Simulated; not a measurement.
# NbAs: element swaps in one structure

What happens to the structure of NbAs under Nb → Ta? Each swap replaces an element on all its sites; cell and atoms are relaxed again.

Program: an electronic-structure code. Level of theory: DFT r2SCAN, scalar-relativistic, plane waves, PAW. These are calculated values, not measurements.

1 further run of the same task is left out (set aside as unsound or not needed).

## Step 1: The starting structure

Symmetry: I4_1md, No. 109, tetragonal system. The conventional cell has a = 3.458 Å, b = 3.458 Å, c = 11.768 Å, α = 90.00°, β = 90.00°, γ = 90.00°. Around Nb (site symmetry 2mm) lie 6 As at 2.62 to 2.63 Å. As (site symmetry 2mm) is surrounded by 6 Nb at 2.62 to 2.63 Å.

As a file:

```xyz
4
Lattice="-1.7288 1.7288 5.8842 1.7288 -1.7288 5.8842 1.7288 1.7288 -5.8842" Properties=species:S:1:pos:R:3 pbc="T T T"
Nb    0.0000    0.0000    8.8162
Nb    0.0000    1.7288   -0.0101
As    0.0000    0.0000    1.9636
As    0.0000    1.7288    4.9057
```

It is the result of an earlier relaxation at this level (volume 17.59 Å³/atom; gap on the mesh: none (metal)).

## Step 2: The substitution Nb → Ta

TaAs starts from the relaxed positions of NbAs, with all lengths scaled by 1.014, a guess from tabulated radii.

## Step 3: Quick check of gap, pressure and forces (TaAs)

Contents of input.yaml:

```yaml
crystal:
  lattice:
    - [-1.7536335904, 1.7536335904, 5.9688464787]
    - [1.7536335904, -1.7536335904, 5.9688464787]
    - [1.7536335904, 1.7536335904, -5.9688464787]
  atoms:
    - { symbol: Ta, position: [0.7491416592, 0.7491416592, 0.0] }
    - { symbol: Ta, position: [0.4991416592, -0.0008583408, 0.5] }
    - { symbol: As, position: [0.1668583408, 0.1668583408, 0.0] }
    - { symbol: As, position: [0.9168583408, 0.4168583408, 0.5] }
basis:
  ecutwfc: 500
kpoints:
  mp_grid: { grid: [8, 8, 8] }
hamiltonian:
  xc: r2scan
scf:
  occupations: { method: gaussian, width: 0.1 }
output:
  forces: true
  stress: true
  eigenvalues: true
```

The run is started by

```
dft run input.yaml --threads 1 --pin off --max-ram 2560MiB --backend cpu --events-out ev --progress --plain --runs-dir out
```

The program printed, cut to the lines that bear on the results:

```text
[...]
SCF converged after 7 iterations
Free energy (F): -29620.206178 eV
[...]
E sigma→0 (E₀):  -29620.203737 eV
Entropy (-TS):   -0.004883 eV (-1.221 meV/atom)
Fermi energy:    16.002274 eV
[...]
--- Forces (eV/Å), atoms counted from 1 ---
  atom   1  Ta     0.00000000    -0.00000000     0.05871540
  atom   2  Ta     0.00000000    -0.00000000     0.05871540
  atom   3  As    -0.00000000     0.00000000    -0.05869138
  atom   4  As    -0.00000000    -0.00000000    -0.05869138
[...]
--- Stress (GPa, compression-positive) ---
       -9.929960       0.000000      -0.000000
        0.000000      -9.929960      -0.000000
       -0.000000      -0.000000      -8.403224
  P = ⅓ Tr σ = -9.4210 GPa (-94.210 kbar)
--- Band table (eV; the first three rows and the last of 59) ---
[...]
```

Wall time 21 s (1 thread of AMD EPYC 7R43 (Zen 3), shared host); peak memory 0.59 GiB.

Read-out: pressure -9.4 GPa, largest force 0.06 eV/Å, gap on this mesh none (metal). With stress or forces this large, a rough relaxation on a coarse mesh goes ahead of the careful one.

## Step 4: Coarse relaxation (TaAs)

Edit input.yaml of step 3 so:

```diff
@@ -22 +22,6 @@
   eigenvalues: true
+relax:
+  adjacent_minimum: "off"
+  f_tol: 0.05
+  max_steps: 60
+  cell: { stress_tol: 0.5 }
```

The run is started by

```
dft run input.yaml --threads 1 --pin off --max-ram 2560MiB --backend cpu --events-out ev --progress --plain --runs-dir out
```

The program printed:

```text
Warning: RAYON_NUM_THREADS=1 ignored (pool sized by the plan → 1); use --threads N
basis.fft_grid_basis auto: the FFT boxes are laid along the combinations [[1, 0, 1], [0, 1, 1], [0, 0, 1]] of the cell's own vectors, 3.507, 3.507 and 6.464 Å long. The dense box has 27×27×48 points. Along the cell's own vectors, as sized, it would have 48×48×48, 3.16 times as many. Of the 8 symmetry operations that the crystal satisfies within crystal.symmetry.tolerance (time reversal apart; of a slab, those that keep its plane) the dense box along the cell's own vectors carries 8, and the one as laid loses 7 of those. basis.fft_grid_basis: typed keeps the cell's own vectors: state it where this run's energies or levels are differenced outside the engine with another run's, or held beside a run that keeps those vectors.
Engine: dft, x86_64-unknown-linux-gnu
Pseudopotentials: kind: paw
Pseudopotential: Ta, paw, valence charge 13, recommended cutoff 500 eV (meta_gga), Ta.paw
Pseudopotential: As, paw, valence charge 15, recommended cutoff 500 eV (meta_gga), As.paw
Functional definition: r2SCAN
  parameter k0 = 0.174
  parameter k1 = 0.065
  parameter a1 = 4.9479
  exchange = r2scan_x(k0 = k0, k1 = k1, a1 = a1)
  correlation = r2scan_c
Crystal: 4 atoms, lattice volume = 73.422 Å³
Basis set: ecut = 500 eV, 1857 PW (Γ), FFT grids on a1+a3, a2+a3, a3, exchange–correlation on 108×108×192 points (64 copies of the dense FFT grid, shifted against one another)
Bands: 34, of which v1, the nominal top of the filled ones, is band 28 counted from 1 (27 counted from 0)
Symmetry: 8 space group operations
Space group: I41md (ITA 109), of the structure as read, at distance tolerance 4.2e-5 Å
k-points: 59 of 512 (time reversal used)
Non-local potential: Ta, projectors of the file, l = 0: 3, l = 1: 2, l = 2: 2, l = 3: 1
Non-local potential: As, projectors of the file, l = 0: 2, l = 1: 2, l = 2: 3, l = 3: 1
PAW form: soft (Blöchl's): semilocal exchange-correlation on the pseudo side does not see the compensation charge
PAW frozen core: Ta, regenerated for the run's functional (the file was generated under x = pbe(κ = 0.804, μ = 0.2195149727645171), c = pbe(β = 0.06672455060314922))
PAW frozen core: As, regenerated for the run's functional (the file was generated under x = pbe(κ = 0.804, μ = 0.2195149727645171), c = pbe(β = 0.06672455060314922))
PAW one-centre angular grid: Ta, 590 points (default); XC on 160 Gauss nodes
PAW one-centre angular grid: As, 590 points (default); XC on 160 Gauss nodes
Initial density: superposition of atomic densities (neutral atoms: chi_scale 0, normalization atom), corrected by the library's trained network
Initial wavefunctions: pseudopotential atomic-orbital guess
Functional: x = r2scan, c = r2scan; τ floored in thin density (d = 2e-4 eV/Å³)
SCF iter   1: F=—  HF=-29620.122400 eV  |F-HF|=—  |Δ(HF+E_count)|=         —  Δρ=8.89e-3  dr2=6.71e-2  dr2_τ=2.89e-2  ethr=1.77e-3  ⟨swp⟩=5.8  Hψ=7920  notcnv=0
preconditioner: auto → Kerker (q_TF=auto, 2.608 Å⁻¹)  [metal: Δε(μ)=0.022 eV  Ē_g=7.643 eV  σ=0.100 eV  W_gap=0.12  n_scr=24 (ndim 8)  ℏωp=19.4 eV  f_vac=0.000  D(μ)=0.96/eV (n_scr^D=2)]
SCF iter   2: F=—  HF=-29620.200616 eV  |F-HF|=—  |Δ(HF+E_count)|=   7.82e-2  Δρ=5.65e-3  dr2=2.16e-2  dr2_τ=1.38e-3  ethr=1.20e-4  ⟨swp⟩=2.0  Hψ=4281  notcnv=0  defer=85
SCF iter   3: F=—  HF=-29620.205061 eV  |F-HF|=—  |Δ(HF+E_count)|=   4.45e-3  Δρ=2.34e-3  dr2=3.62e-3  dr2_τ=1.65e-4  ethr=3.85e-5  ⟨swp⟩=2.1  Hψ=2500  notcnv=0  defer=85
SCF iter   4: F=—  HF=-29620.206074 eV  |F-HF|=—  |Δ(HF+E_count)|=   1.01e-3  Δρ=5.32e-4  dr2=2.13e-4  dr2_τ=1.49e-5  ethr=6.46e-6  ⟨swp⟩=2.0  Hψ=2541  notcnv=0  defer=85
SCF iter   5: F=—  HF=-29620.206162 eV  |F-HF|=—  |Δ(HF+E_count)|=   8.83e-5  Δρ=1.62e-4  dr2=2.33e-5  dr2_τ=8.33e-7  ethr=3.81e-7  ⟨swp⟩=2.3  Hψ=2807  notcnv=0  defer=85
SCF iter   6: F=—  HF=-29620.206177 eV  |F-HF|=—  |Δ(HF+E_count)|=   1.52e-5  Δρ=4.40e-5  dr2=1.71e-6  dr2_τ=2.69e-8  ethr=4.17e-8  ⟨swp⟩=2.0  Hψ=2526  notcnv=0  defer=85
SCF iter   7: F=-29620.206178 eV  HF=-29620.206178 eV  |F-HF|=4.74e-8  |Δ(HF+E_count)|=   1.05e-6  Δρ=1.09e-5  dr2=9.06e-8  dr2_τ=2.98e-9  ethr=1.79e-10  ⟨swp⟩=8.9  Hψ=9223  notcnv=0
SCF 1 converged in 7 iterations: F = -29620.206178 eV  dr2 = 9.06e-8
relax step   1: F+E_penalty+E_count = -29620.20617832 eV  Δ(F+E_penalty+E_count) = +0.000e0 eV  max|allowed force component| = 5.870e-2 eV/Å  Δτ_max = 0.0000 Å  P = -9.421 GPa  Ω = 73.422 Å³  (7 SCF iters, dr2 threshold 1.00e-7 eV, accepted)
Crystal: 4 atoms, lattice volume = 63.565 Å³
Basis set: ecut = 500 eV, 1625 PW (Γ), FFT grids on a1+a3, a2+a3, a3, exchange–correlation on 108×108×192 points (64 copies of the dense FFT grid, shifted against one another)
Initial density: handed on by an earlier stage of this run
Initial wavefunctions: those handed on with the density
iter 1 solved again at ethr=2.73e-4 eV; its pass at ethr=3.10e-3 eV (dr2=1.53e-1 eV) is discarded
SCF iter   1: F=—  HF=-29619.380563 eV  |F-HF|=—  |Δ(HF+E_count)|=         —  Δρ=1.12e-2  dr2=1.49e-1  dr2_τ=5.59e-1  ethr=2.73e-4  ⟨swp⟩=1.2  Hψ=10510  notcnv=0
preconditioner: auto → Kerker (q_TF=auto, 2.671 Å⁻¹)  [metal: Δε(μ)=0.064 eV  Ē_g=8.433 eV  σ=0.100 eV  W_gap=0.34  n_scr=24 (ndim 8)  ℏωp=20.8 eV  f_vac=0.000  D(μ)=0.85/eV (n_scr^D=2)]
SCF iter   2: F=—  HF=-29619.994822 eV  |F-HF|=—  |Δ(HF+E_count)|=   6.14e-1  Δρ=4.64e-3  dr2=1.97e-2  dr2_τ=2.43e-3  ethr=2.67e-4  ⟨swp⟩=2.0  Hψ=3306  notcnv=0
SCF iter   3: F=—  HF=-29619.995024 eV  |F-HF|=—  |Δ(HF+E_count)|=   2.03e-4  Δρ=2.14e-3  dr2=4.29e-3  dr2_τ=2.06e-4  ethr=3.52e-5  ⟨swp⟩=2.2  Hψ=2770  notcnv=0
SCF iter   4: F=—  HF=-29619.995128 eV  |F-HF|=—  |Δ(HF+E_count)|=   1.04e-4  Δρ=6.34e-4  dr2=3.58e-4  dr2_τ=5.08e-6  ethr=7.66e-6  ⟨swp⟩=2.9  Hψ=3525  notcnv=0
SCF iter   5: F=—  HF=-29619.995171 eV  |F-HF|=—  |Δ(HF+E_count)|=   4.33e-5  Δρ=3.42e-4  dr2=8.59e-5  dr2_τ=4.78e-6  ethr=6.39e-7  ⟨swp⟩=2.0  Hψ=3504  notcnv=0
SCF iter   6: F=—  HF=-29619.995206 eV  |F-HF|=—  |Δ(HF+E_count)|=   3.47e-5  Δρ=7.74e-5  dr2=4.13e-6  dr2_τ=5.23e-8  ethr=1.53e-7  ⟨swp⟩=2.1  Hψ=2675  notcnv=0
SCF iter   7: F=-29619.995208 eV  HF=-29619.995208 eV  |F-HF|=2.70e-8  |Δ(HF+E_count)|=   2.10e-6  Δρ=1.24e-5  dr2=6.47e-8  dr2_τ=4.02e-9  ethr=7.14e-10  ⟨swp⟩=3.8  Hψ=8194  notcnv=0
SCF 2 converged in 7 iterations: F = -29619.995208 eV  dr2 = 6.47e-8
relax step   2: F+E_penalty+E_count = -29619.99520820 eV  Δ(F+E_penalty+E_count) = +2.110e-1 eV  max|allowed force component| = 9.443e-2 eV/Å  Δτ_max = 0.0025 Å  P = +20.058 GPa  Ω = 63.565 Å³  energy of the carried Pulay correction = +2.827e-3 eV  (7 SCF iters, dr2 threshold 4.00e-7 eV, rejected (line search))
Crystal: 4 atoms, lattice volume = 70.008 Å³
Basis set: ecut = 500 eV, 1793 PW (Γ), FFT grids on a1+a3, a2+a3, a3, exchange–correlation on 108×108×192 points (64 copies of the dense FFT grid, shifted against one another)
iter 1 solved again at ethr=2.02e-4 eV; its pass at ethr=3.10e-3 eV (dr2=1.13e-1 eV) is discarded
SCF iter   1: F=—  HF=-29619.976955 eV  |F-HF|=—  |Δ(HF+E_count)|=         —  Δρ=8.81e-3  dr2=1.10e-1  dr2_τ=2.89e-1  ethr=2.02e-4  ⟨swp⟩=1.4  Hψ=9690  notcnv=0
preconditioner: auto → Kerker (q_TF=auto, 2.629 Å⁻¹)  [metal: Δε(μ)=0.034 eV  Ē_g=7.956 eV  σ=0.100 eV  W_gap=0.19  n_scr=24 (ndim 8)  ℏωp=19.8 eV  f_vac=0.000  D(μ)=0.84/eV (n_scr^D=2)]
SCF iter   2: F=—  HF=-29620.329903 eV  |F-HF|=—  |Δ(HF+E_count)|=   3.53e-1  Δρ=3.21e-3  dr2=1.07e-2  dr2_τ=1.32e-3  ethr=1.96e-4  ⟨swp⟩=2.0  Hψ=3109  notcnv=0
SCF iter   3: F=—  HF=-29620.328658 eV  |F-HF|=—  |Δ(HF+E_count)|=   1.25e-3  Δρ=1.68e-3  dr2=3.04e-3  dr2_τ=7.50e-5  ethr=1.90e-5  ⟨swp⟩=3.0  Hψ=3601  notcnv=0
SCF iter   4: F=—  HF=-29620.328473 eV  |F-HF|=—  |Δ(HF+E_count)|=   1.85e-4  Δρ=5.96e-4  dr2=3.85e-4  dr2_τ=4.43e-6  ethr=5.43e-6  ⟨swp⟩=2.8  Hψ=3339  notcnv=0
SCF iter   5: F=—  HF=-29620.328545 eV  |F-HF|=—  |Δ(HF+E_count)|=   7.24e-5  Δρ=2.75e-4  dr2=6.84e-5  dr2_τ=2.83e-6  ethr=6.87e-7  ⟨swp⟩=3.0  Hψ=3256  notcnv=0
SCF iter   6: F=—  HF=-29620.328564 eV  |F-HF|=—  |Δ(HF+E_count)|=   1.86e-5  Δρ=6.26e-5  dr2=2.90e-6  dr2_τ=1.72e-7  ethr=1.22e-7  ⟨swp⟩=2.0  Hψ=2596  notcnv=0
SCF iter   7: F=—  HF=-29620.328572 eV  |F-HF|=—  |Δ(HF+E_count)|=   8.06e-6  Δρ=1.27e-5  dr2=9.20e-8  dr2_τ=1.72e-8  ethr=5.19e-9  ⟨swp⟩=2.0  Hψ=3227  notcnv=0
SCF iter   8: F=-29620.328572 eV  HF=-29620.328572 eV  |F-HF|=2.11e-9  |Δ(HF+E_count)|=   4.96e-8  Δρ=2.04e-6  dr2=2.16e-9  dr2_τ=1.17e-9  ethr=7.14e-12  ⟨swp⟩=3.5  Hψ=8787  notcnv=0
SCF 3 converged in 8 iterations: F = -29620.328572 eV  dr2 = 2.16e-9
relax step   3: F+E_penalty+E_count = -29620.32857208 eV  Δ(F+E_penalty+E_count) = -1.224e-1 eV  max|allowed force component| = 1.941e-2 eV/Å  Δτ_max = 0.0045 Å  P = -1.475 GPa  Ω = 70.008 Å³  energy of the carried Pulay correction = +9.354e-4 eV  (8 SCF iters, accepted)
Crystal: 4 atoms, lattice volume = 69.447 Å³
Basis set: ecut = 500 eV, 1753 PW (Γ), FFT grids on a1+a3, a2+a3, a3, exchange–correlation on 108×108×192 points (64 copies of the dense FFT grid, shifted against one another)
iter 1 solved again at ethr=1.41e-6 eV; its pass at ethr=3.10e-3 eV (dr2=7.87e-4 eV) is discarded
SCF iter   1: F=—  HF=-29620.328854 eV  |F-HF|=—  |Δ(HF+E_count)|=         —  Δρ=7.98e-4  dr2=8.31e-4  dr2_τ=2.49e-3  ethr=1.41e-6  ⟨swp⟩=2.1  Hψ=9212  notcnv=0
preconditioner: auto → Kerker (q_TF=auto, 2.632 Å⁻¹)  [metal: Δε(μ)=0.002 eV  Ē_g=7.932 eV  σ=0.100 eV  W_gap=0.01  n_scr=24 (ndim 8)  ℏωp=19.9 eV  f_vac=0.000  D(μ)=0.94/eV (n_scr^D=2)]
SCF iter   2: F=—  HF=-29620.331781 eV  |F-HF|=—  |Δ(HF+E_count)|=   2.93e-3  Δρ=3.22e-4  dr2=9.99e-5  dr2_τ=1.09e-5  ethr=1.41e-6  ⟨swp⟩=2.0  Hψ=2914  notcnv=0
SCF iter   3: F=—  HF=-29620.331777 eV  |F-HF|=—  |Δ(HF+E_count)|=   4.30e-6  Δρ=1.61e-4  dr2=2.72e-5  dr2_τ=8.91e-7  ethr=1.78e-7  ⟨swp⟩=3.0  Hψ=3708  notcnv=0
SCF iter   4: F=—  HF=-29620.331776 eV  |F-HF|=—  |Δ(HF+E_count)|=   1.07e-6  Δρ=4.78e-5  dr2=2.32e-6  dr2_τ=4.90e-8  ethr=4.86e-8  ⟨swp⟩=2.9  Hψ=3299  notcnv=0
SCF iter   5: F=—  HF=-29620.331776 eV  |F-HF|=—  |Δ(HF+E_count)|=   1.57e-7  Δρ=2.44e-5  dr2=4.22e-7  dr2_τ=2.00e-8  ethr=7.14e-10  ⟨swp⟩=6.0  Hψ=8055  notcnv=0
SCF iter   6: F=-29620.331776 eV  HF=-29620.331776 eV  |F-HF|=6.78e-9  |Δ(HF+E_count)|=   1.23e-7  Δρ=4.81e-6  dr2=1.71e-8  dr2_τ=4.82e-10  ethr=7.14e-10  ⟨swp⟩=4.5  Hψ=6663  notcnv=0
SCF 4 converged in 6 iterations: F = -29620.331776 eV  dr2 = 1.71e-8
relax step   4: F+E_penalty+E_count = -29620.33177608 eV  Δ(F+E_penalty+E_count) = -3.204e-3 eV  max|allowed force component| = 3.856e-3 eV/Å  Δτ_max = 0.0018 Å  P = -0.052 GPa  Ω = 69.447 Å³  energy of the carried Pulay correction = +1.093e-3 eV  (6 SCF iters, dr2 threshold 4.00e-7 eV, accepted)
Initial wavefunctions: pseudopotential atomic-orbital guess (no wavefunctions were taken with the density)
iter 1 solved again at ethr=8.80e-9 eV; its pass at ethr=3.10e-3 eV (dr2=4.93e-6 eV) is discarded
SCF iter   1: F=—  HF=-29620.330743 eV  |F-HF|=—  |Δ(HF+E_count)|=         —  Δρ=9.87e-5  dr2=7.51e-7  dr2_τ=8.62e-6  ethr=8.80e-9  ⟨swp⟩=4.0  Hψ=14246  notcnv=0
preconditioner: auto → Kerker (q_TF=auto, 2.632 Å⁻¹)  [metal: Δε(μ)=0.006 eV  Ē_g=7.939 eV  σ=0.100 eV  W_gap=0.03  n_scr=24 (ndim 8)  ℏωp=19.9 eV  f_vac=0.000  D(μ)=0.94/eV (n_scr^D=2)]
SCF iter   2: F=—  HF=-29620.330744 eV  |F-HF|=—  |Δ(HF+E_count)|=   1.28e-6  Δρ=5.27e-5  dr2=2.26e-7  dr2_τ=2.62e-7  ethr=1.34e-9  ⟨swp⟩=3.0  Hψ=3712  notcnv=0
SCF iter   3: F=—  HF=-29620.330745 eV  |F-HF|=—  |Δ(HF+E_count)|=   3.70e-7  Δρ=5.96e-6  dr2=6.02e-9  dr2_τ=4.93e-9  ethr=4.04e-10  ⟨swp⟩=2.0  Hψ=2913  notcnv=0
SCF iter   4: F=-29620.330745 eV  HF=-29620.330745 eV  |F-HF|=1.04e-9  |Δ(HF+E_count)|=   4.66e-9  Δρ=1.35e-6  dr2=1.22e-9  dr2_τ=9.61e-11  ethr=7.14e-12  ⟨swp⟩=4.4  Hψ=7316  notcnv=0
SCF 5 converged in 4 iterations: F = -29620.330745 eV  dr2 = 1.22e-9
relax step   5: F+E_penalty+E_count = -29620.33074483 eV  Δ(F+E_penalty+E_count) = +1.031e-3 eV  max|allowed force component| = 3.870e-3 eV/Å  Δτ_max = 0.0000 Å  P = -0.057 GPa  Ω = 69.447 Å³  stress off target by 1.28e-1 GPa  SCF on the basis re-selected at this cell (its energy is not comparable with the rows above)  (4 SCF iters)
basis re-selected at this cell: Δ(F+E_penalty+E_count) = +1.031e-3 eV, ΔP = -0.005 GPa vs the last step (what re-selecting the basis moved, of the pressure what is left beyond the Pulay correction that the steps carried, after the strain that the cell walked since its last selection, with what the two solves' SCF thresholds leave and, on support functions, any second-order correction that the steps lacked; it is no measure of the basis error at this ecutwfc). This SCF's stress stands 1.28e-1 GPa from its target on what of the cell is left free (relax.cell.stress_tol is 5.00e-1 GPa) and its largest allowed force component is 3.87e-3 eV/Å (relax.f_tol is 5.00e-2 eV/Å): within both
SCF converged after 4 iterations
Free energy (F): -29620.330745 eV
Harris-Foulkes:  -29620.330745 eV  (|F-HF|=1.04e-9)
Internal energy: -29620.326029 eV  (E = F + TS)
E sigma→0 (E₀):  -29620.328387 eV
Entropy (-TS):   -0.004715 eV (-1.179 meV/atom)
Fermi energy:    17.080257 eV
--- Per-component energies (eV) ---
  E_band       = -597.968459
  E_kinetic    = 945.656032
  E_local      = -4045.474176  (includes V_loc(G=0)·N_el)
  E_nonlocal   = -1310.007532
  E_hartree    = 2101.018313
  E_xc         = -560.489133
  E_vxc        = -617.115666  (∫ρ·V_xc dr)
  E_paw        = -20543.290165  (= ΣΔE_a)
  E_vpaw       = 195.852597  (= ΣTr[D̂ρ^β])
  E_aug_tail   = 0.000152  (compensation charges beyond the density's cutoff)
  E_vtau       = 31.083499  (kinetic-family band-sum trace: ∫τ·v_τ [+ j·A + Jᵃ·Aᵃ] dr)
  E_ewald      = -6203.312145
  E_core_change = -4.427376  (= ΣΔE_core)
  E_smearing   = -0.004715  (= −TS)
  E_closure    = -0.000000  (closes the sum)
  Σ components = -29620.330745   (vs F -29620.330745, Δ=0.00e0)
--- Forces (eV/Å), atoms counted from 1 ---
  atom   1  Ta    -0.00000000     0.00000000    -0.00386986
  atom   2  Ta     0.00000000     0.00000000    -0.00386986
  atom   3  As    -0.00000000    -0.00000000     0.00386947
  atom   4  As     0.00000000    -0.00000000     0.00386947
  max |Σ_I F_I| component: 7.64e-7 eV/Å
--- Stress (GPa, compression-positive) ---
       -0.021911       0.000000      -0.000000
        0.000000      -0.021911      -0.000000
       -0.000000       0.000000      -0.127892
  P = ⅓ Tr σ = -0.0572 GPa (-0.572 kbar)
--- Band table (eV; the first three rows and the last of 59) ---
  k-point 0: bands = ["-53.2386", "-53.2272", "-19.5593", "-19.5593", "-19.5047", "-19.5024", "-19.4767", "-19.4767", "-19.4631", "-19.4612", "-19.4592", "-19.4475", "-19.1628", "-19.0654", "-19.0654", "-18.9655", "-18.9655", "-18.9039", "2.3392", "4.9540", "9.6954", "13.7391", "14.3832", "14.3832", "14.5851", "14.9866", "15.2540", "15.2540", "18.0286", "18.7182", "19.5341", "20.2653", "20.2653", "20.6052"]
  k-point 1: bands = ["-53.2367", "-53.2262", "-19.5755", "-19.5681", "-19.5060", "-19.4979", "-19.4874", "-19.4838", "-19.4651", "-19.4584", "-19.4510", "-19.4476", "-19.1492", "-19.0885", "-19.0716", "-18.9921", "-18.9681", "-18.8998", "2.7662", "5.1119", "9.9922", "12.9078", "13.7495", "13.7857", "13.9175", "14.9159", "15.7201", "15.8757", "17.4681", "17.8816", "19.6220", "19.8922", "20.5885", "20.8837"]
  k-point 2: bands = ["-53.2319", "-53.2240", "-19.6084", "-19.5712", "-19.5277", "-19.5215", "-19.5043", "-19.4836", "-19.4570", "-19.4556", "-19.4455", "-19.4451", "-19.1632", "-19.0958", "-19.0688", "-19.0469", "-18.9870", "-18.8920", "3.8341", "5.3678", "10.9327", "11.3426", "12.2005", "13.0365", "13.1041", "14.8248", "16.0105", "16.3282", "17.1852", "18.1692", "19.0042", "20.4467", "21.0086", "21.4268"]
  k-point 58: bands = ["-53.2329", "-53.2329", "-19.5691", "-19.5691", "-19.4997", "-19.4997", "-19.4621", "-19.4621", "-19.4583", "-19.4583", "-19.4570", "-19.4570", "-19.1016", "-19.1016", "-19.0338", "-19.0338", "-18.9391", "-18.9391", "3.3841", "3.3841", "12.2011", "12.2011", "13.9716", "13.9716", "14.1469", "14.1469", "15.9519", "15.9519", "18.3544", "18.3544", "19.4670", "19.4670", "20.3460", "20.3460"]
--- Relaxed structure (4 steps of the walk, 3 accepted, 1 SCFs on fresh bases) ---
  F+E_penalty+E_count = -29620.33074483 eV   max|allowed force component| = 3.870e-3 eV/Å   (the final SCF, on the basis selected at the relaxed cell)
  cell:  # Å, volume = 69.4472 Å³
    - [-1.7195116022433556, 1.7195116022433556, 5.87198248655538]
    - [1.7195116022433556, -1.7195116022433556, 5.87198248655538]
    - [1.7195116022433556, 1.7195116022433556, -5.87198248655538]
  atoms:
    - { symbol: Ta, position: [0.749368758414442, 0.749368758414442, -1.2265983986418288e-17] }
    - { symbol: Ta, position: [0.49936875841444206, -0.0006312415855579391, 0.5] }
    - { symbol: As, position: [0.16663124158555792, 0.16663124158555792, -2.9110662298927808e-18] }
    - { symbol: As, position: [0.9166312415855578, 0.4166312415855579, 0.5] }
```

It took 1.9 min on 1 thread of AMD EPYC 7R43 (Zen 3), shared host; peak memory 0.63 GiB.

Step by step:

```
step  E - E(step 1) (eV/cell)  largest force component (eV/Å)  pressure (GPa)  volume (Å³)
   1                   0.0000                          0.0587           -9.42        73.42
   2                   0.2110                          0.0944           20.06        63.57
   3                  -0.1224                          0.0194           -1.48        70.01
   4                  -0.1256                          0.0039           -0.05        69.45
   5                  -0.1246                          0.0039           -0.06        69.45
```

Step 1 is the start. Step 5 repeats the geometry before it on a plane-wave basis chosen anew for that cell, so its energy need not be comparable with the rows above. Step 2 was tried and not accepted.

Lengths and angles in the start's conventional setting:

|  | before | after | change |
| --- | --- | --- | --- |
| a (Å) | 3.507 | 3.439 | -1.9 % |
| b (Å) | 3.507 | 3.439 | -1.9 % |
| c (Å) | 11.938 | 11.744 | -1.6 % |
| volume (Å³/atom) | 18.36 | 17.36 | -5.4 % |
| shortest distance (Å) | 2.662 | 2.611 | -1.9 % |
| space group (0.01 Å) | I4_1md | I4_1md | same |

The run keeps the 8 symmetry operations of the start, so it could not have lowered the symmetry.

(Continued in part 2 of 2.)
